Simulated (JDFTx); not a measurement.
# Cu3O2 (I4/mmm) in JDFTx: reference runs

How does Cu3O2 come out in PBEsol? The cell is run as given.

Program: JDFTx 1.7.0 (patched build). These are calculated values, not measurements. Logs are shortened: lines on timing, memory, paths and dates and some standing lists are left out, and cuts for length are marked. The log counts tension as positive stress, the text compression.

## 1. Starting point

It takes space group I4/mmm (No. 139, tetragonal). Conventional cell: a = 4.046 Å, b = 4.046 Å, c = 7.347 Å, α = 90.00°, β = 90.00°, γ = 90.00°. Cu (site symmetry 4/mmm) is surrounded by 4 O at 2.02 Å. Cu (site symmetry -4m2) is surrounded by 2 O at 1.84 Å. O (site symmetry mmm) has 4 Cu at 1.84 to 2.02 Å as nearest neighbours.

The cell comes from a database or a generator and needn't be the stable form of this composition.

## 2. Single point, PBEsol

Input file Cu3O2.in:

```
lattice \
   -3.8228819350     3.8228819350     3.8228819350 \
    3.8228819350    -3.8228819350     3.8228819350 \
    6.9421300168     6.9421300168    -6.9421300168
coords-type Lattice
ion Cu     0.0000000000     0.0000000000     0.0000000000 1
ion Cu     0.7500000000     0.2500000000     0.5000000000 1
ion Cu     0.2500000000     0.7500000000     0.5000000000 1
ion O      0.5000000000     0.0000000000     0.5000000000 1
ion O      0.0000000000     0.5000000000     0.5000000000 1

ion-species pseudo/Cu.upf
ion-species pseudo/O.upf
elec-cutoff 46 368
elec-ex-corr gga-PBEsol
kpoint-folding 9 9 9
elec-smearing Fermi 0.0018374661
elec-n-bands 44
electronic-SCF nIterations 100 energyDiffThreshold 1e-09
electronic-minimize nIterations 30 energyDiffThreshold 1e-7
converge-empty-states yes
forces-output-coords Cartesian

dump-name run.$VAR
dump End Ecomponents EigStats BandEigs Kpoints Forces Stress
```

Potentials or basis: PseudoDojo-SR-PBEsol-0.4.1-standard with smoothed tails.

The run is started by

```bash
jdftx -c 1 -i Cu3O2.in -o Cu3O2.out
```

Standard output:

```text
*************** JDFTx 1.7.0 (patched build) ***************

Input parsed successfully to the following command list (including defaults):
[... the input with its defaults ...]

---------- Setting up symmetries ----------

Non-trivial transmission matrix:
[   1   0   0  ]
[   0   1   0  ]
[   1   1   1  ]
with reduced lattice vectors:
[      0.000000      7.645764      3.822882  ]
[      7.645764      0.000000      3.822882  ]
[      0.000000      0.000000     -6.942130  ]

Found 16 point-group symmetries of the bravais lattice
Found 16 space-group symmetries with basis
Applied RMS atom displacement 0 bohrs to make symmetries exact.

---------- Initializing the Grid ----------
R =
[     -3.82288      3.82288      3.82288  ]
[      3.82288     -3.82288      3.82288  ]
[      6.94213      6.94213     -6.94213  ]
unit cell volume = 405.821
G =
[ 1.89677e-17   0.821786    0.45254  ]
[   0.821786 1.89677e-17    0.45254  ]
[   0.821786   0.821786 6.61606e-18  ]
Minimum fftbox size, Smin = [  76  76  76  ]
Chosen fftbox size, S = [  80  80  80  ]

---------- Initializing tighter grid for wavefunction operations ----------
R =
[     -3.82288      3.82288      3.82288  ]
[      3.82288     -3.82288      3.82288  ]
[      6.94213      6.94213     -6.94213  ]
unit cell volume = 405.821
G =
[ 1.89677e-17   0.821786    0.45254  ]
[   0.821786 1.89677e-17    0.45254  ]
[   0.821786   0.821786 6.61606e-18  ]
Minimum fftbox size, Smin = [  56  56  56  ]
Chosen fftbox size, S = [  56  56  56  ]

---------- Exchange Correlation functional ----------
Initalized PBEsol GGA exchange.
Initalized PBEsol GGA correlation.

---------- Setting up pseudopotentials ----------
Width of ionic core gaussian charges (only for fluid interactions / plotting) set to 0

Reading pseudopotential file 'pseudo/Cu.upf':
  'Cu' pseudopotential, 'PBESOL' functional
  Generated using ONCVPSP code by D. R. Hamann
  19 valence electrons, 4 orbitals, 6 projectors, 1001 radial grid points, with lMax = 2
    3S    l: 0   occupation:  2.0   eigenvalue: -4.204292
    3P    l: 1   occupation:  6.0   eigenvalue: -2.645923
    3D    l: 2   occupation: 10.0   eigenvalue: -0.185942
    4S    l: 0   occupation:  1.0   eigenvalue: -0.169360
  Core radius for overlap checks: 1.70 bohrs.

Reading pseudopotential file 'pseudo/O.upf':
  'O' pseudopotential, 'PBESOL' functional
  Generated using ONCVPSP code by D. R. Hamann
  6 valence electrons, 2 orbitals, 5 projectors, 936 radial grid points, with lMax = 2
    2S    l: 0   occupation:  2.0   eigenvalue: -0.874950
    2P    l: 1   occupation:  4.0   eigenvalue: -0.329796
  Core radius for overlap checks: 1.39 bohrs.

Initialized 2 species with 5 total atoms.

Folded 1 k-points by 9x9x9 to 729 k-points.

---------- Setting up k-points, bands, fillings ----------
Reduced to 75 k-points under symmetry.
Computing the number of bands and number of electrons
Calculating initial fillings.
nElectrons:  69.000000   nBands: 44   nStates: 75

----- Setting up reduced wavefunction bases (one per k-point) -----
average nbasis = 6047.000 , ideal nbasis = 6047.352

---------- Setting up ewald sum ----------
Optimum gaussian width for ewald sums = 2.259876 bohr.
Real space sum over 1331 unit cells with max indices [  5  5  5  ]
Reciprocal space sum over 3375 terms with max indices [  7  7  7  ]

---------- Allocating electronic variables ----------
Initializing wave functions:  linear combination of atomic orbitals
Note: number of bands (44) exceeds available atomic orbitals (38)
Cu pseudo-atom occupations:   s ( 2 1 )  p ( 6 )  d ( 10 )
O pseudo-atom occupations:   s ( 2 )  p ( 4 )
	FillingsUpdate:  mu: +0.622123016  nElectrons: 69.000000
LCAOMinimize: Iter:   0  F: -587.4091784132755265  |grad|_K:  4.971e-03  alpha:  1.000e+00
	FillingsUpdate:  mu: +0.437335864  nElectrons: 69.000000
LCAOMinimize: Iter:   1  F: -588.0110903866592480  |grad|_K:  1.156e-03  alpha:  2.694e-01  linmin: -1.175e-01  cgtest:  3.120e-01
LCAOMinimize: Encountered beta<0, resetting CG.
[... 12 lines of inner loops ...]
LCAOMinimize: 	Predicted alpha/alphaT>3.000000, increasing alphaT to 7.264267e-01.
	FillingsUpdate:  mu: +0.412852227  nElectrons: 69.000000
LCAOMinimize: Iter:   8  F: -588.0323834516634633  |grad|_K:  1.929e-07  alpha:  8.036e-01  linmin:  7.984e-05  cgtest: -8.778e-04
LCAOMinimize: Converged (|Delta F|<1.000000e-06 for 2 iters).

-------- Electronic minimization -----------
Will mix electronic density at each iteration.
	FillingsUpdate:  mu: +0.412852227  nElectrons: 69.000000
	FillingsUpdate:  mu: +0.404948214  nElectrons: 69.000000
SCF: Cycle:  0   F: -588.159933210309077   dF: -1.275e-01   |Residual|: 2.183e-01   |deigs|: 5.637e-02
	FillingsUpdate:  mu: +0.400458236  nElectrons: 69.000000
SCF: Cycle:  1   F: -588.188003849409483   dF: -2.807e-02   |Residual|: 1.287e-01   |deigs|: 2.035e-02
	FillingsUpdate:  mu: +0.394433714  nElectrons: 69.000000
SCF: Cycle:  2   F: -588.205032461441874   dF: -1.703e-02   |Residual|: 5.560e-02   |deigs|: 1.241e-02
	FillingsUpdate:  mu: +0.395166849  nElectrons: 69.000000
SCF: Cycle:  3   F: -588.204795622608913   dF: +2.368e-04   |Residual|: 5.083e-02   |deigs|: 4.630e-03
	FillingsUpdate:  mu: +0.395783641  nElectrons: 69.000000
SCF: Cycle:  4   F: -588.207707882205227   dF: -2.912e-03   |Residual|: 9.314e-03   |deigs|: 2.857e-03
	FillingsUpdate:  mu: +0.395440551  nElectrons: 69.000000
SCF: Cycle:  5   F: -588.207750287463909   dF: -4.241e-05   |Residual|: 2.744e-03   |deigs|: 4.509e-04
	FillingsUpdate:  mu: +0.395528878  nElectrons: 69.000000
SCF: Cycle:  6   F: -588.207751722970784   dF: -1.436e-06   |Residual|: 1.037e-03   |deigs|: 1.003e-04
	FillingsUpdate:  mu: +0.395687489  nElectrons: 69.000000
SCF: Cycle:  7   F: -588.207752382716990   dF: -6.597e-07   |Residual|: 4.326e-04   |deigs|: 1.616e-04
	FillingsUpdate:  mu: +0.395716842  nElectrons: 69.000000
SCF: Cycle:  8   F: -588.207752571021956   dF: -1.883e-07   |Residual|: 1.296e-04   |deigs|: 4.099e-05
	FillingsUpdate:  mu: +0.395728076  nElectrons: 69.000000
SCF: Cycle:  9   F: -588.207752614509559   dF: -4.349e-08   |Residual|: 5.177e-05   |deigs|: 2.195e-05
	FillingsUpdate:  mu: +0.395726779  nElectrons: 69.000000
SCF: Cycle: 10   F: -588.207752627662671   dF: -1.315e-08   |Residual|: 2.939e-05   |deigs|: 1.654e-05
	FillingsUpdate:  mu: +0.395729773  nElectrons: 69.000000
SCF: Cycle: 11   F: -588.207752632663073   dF: -5.000e-09   |Residual|: 1.358e-05   |deigs|: 2.931e-05
	FillingsUpdate:  mu: +0.395729721  nElectrons: 69.000000
SCF: Cycle: 12   F: -588.207752634466488   dF: -1.803e-09   |Residual|: 8.477e-06   |deigs|: 1.745e-05
	FillingsUpdate:  mu: +0.395729963  nElectrons: 69.000000
SCF: Cycle: 13   F: -588.207752635112456   dF: -6.460e-10   |Residual|: 3.842e-06   |deigs|: 1.448e-05
	FillingsUpdate:  mu: +0.395729754  nElectrons: 69.000000
SCF: Cycle: 14   F: -588.207752635346651   dF: -2.342e-10   |Residual|: 3.658e-06   |deigs|: 1.227e-04
SCF: Converged (|Delta E|<1.000000e-09 for 2 iters).

Setting wave functions to eigenvectors of Hamiltonian
Converging empty states (this may take a while): |deigs|: 2.284e-04

# Stress tensor in Cartesian coordinates [Eh/a0^3]:
[   0.00017286            0            0  ]
[            0   0.00017286            0  ]
[            0            0  0.000311009  ]

# Ionic positions in lattice coordinates:
ion Cu   0.000000000000000   0.000000000000000   0.000000000000000 1
ion Cu   0.750000000000000   0.250000000000000   0.500000000000000 1
ion Cu   0.250000000000000   0.750000000000000   0.500000000000000 1
ion O   0.500000000000000   0.000000000000000   0.500000000000000 1
ion O   0.000000000000000   0.500000000000000   0.500000000000000 1

# Forces in Cartesian coordinates:
force Cu   0.000000000000000  -0.000000000000000   0.000000000000000 1
force Cu  -0.000000000000000  -0.000000000000000   0.000000000000000 1
force Cu   0.000000000000000   0.000000000000000   0.000000000000000 1
force O   0.000000000000000   0.000000000000000   0.000000000000000 1
force O  -0.000000000000000   0.000000000000000  -0.000000000000000 1

# Energy components:
   Eewald =     -338.0120347498012734
       EH =      216.4131464174282655
     Eloc =     -579.6500853615247024
      Enl =     -105.7102909488104103
      Exc =      -77.4418952821930020
 Exc_core =       13.0305093086715900
       KE =      283.1635334663997128
-------------------------------------
     Etot =     -588.2071171498297417
       TS =        0.0006354855169500
-------------------------------------
        F =     -588.2077526353466510

IonicMinimize: Iter:   0  F: -588.207752635346651  |grad|_K:        nan
IonicMinimize: None of the convergence criteria satisfied after 0 iterations.

#--- Lowdin population analysis ---
# oxidation-state Cu +0.881 +0.666 +0.666
# oxidation-state O -0.915 -0.915

Dumping 'run.eigStats' ...
	eMin: -3.725510 at state 0 ( [ +0.000000 +0.000000 +0.000000 ] spin 0 )
	HOMO: +0.395187 at state 2 ( [ +0.000000 +0.000000 +0.222222 ] spin 0 )
	mu  : +0.395730
	LUMO: +0.395915 at state 42 ( [ +0.111111 -0.444444 -0.333333 ] spin 0 )
	eMax: +1.001953 at state 54 ( [ +0.222222 +0.222222 +0.222222 ] spin 0 )
	HOMO-LUMO gap: +0.000729
	Optical gap  : +0.014048 at state 7 ( [ +0.000000 +0.111111 +0.222222 ] spin 0 )
Done!
```

Run time: 25 min. Hardware: 1 thread of Arm Neoverse V1, shared host; peak memory 0.95 GiB.

What came out:

| Property | Result |
| --- | --- |
| Free energy | -16005.9483 eV |
| Pressure | -6.4 GPa |
| Band gap on the k mesh | none (metal or under the smearing width) |
| Loewdin charges | Cu +0.88, +0.67; O -0.92 e |

Caveat: the atomic charges don't sum to the cell's charge; an odd number of electrons without spin polarisation forces a metal; a magnetic or distorted state may lie lower; the run has no spin polarisation; semilocal functionals often make such compounds metallic where correlation or magnetic order opens a gap, which also shifts bond lengths. With open d or f shells a metallic result of PBEsol can be an artefact of self-interaction; +U or a hybrid may open a gap.
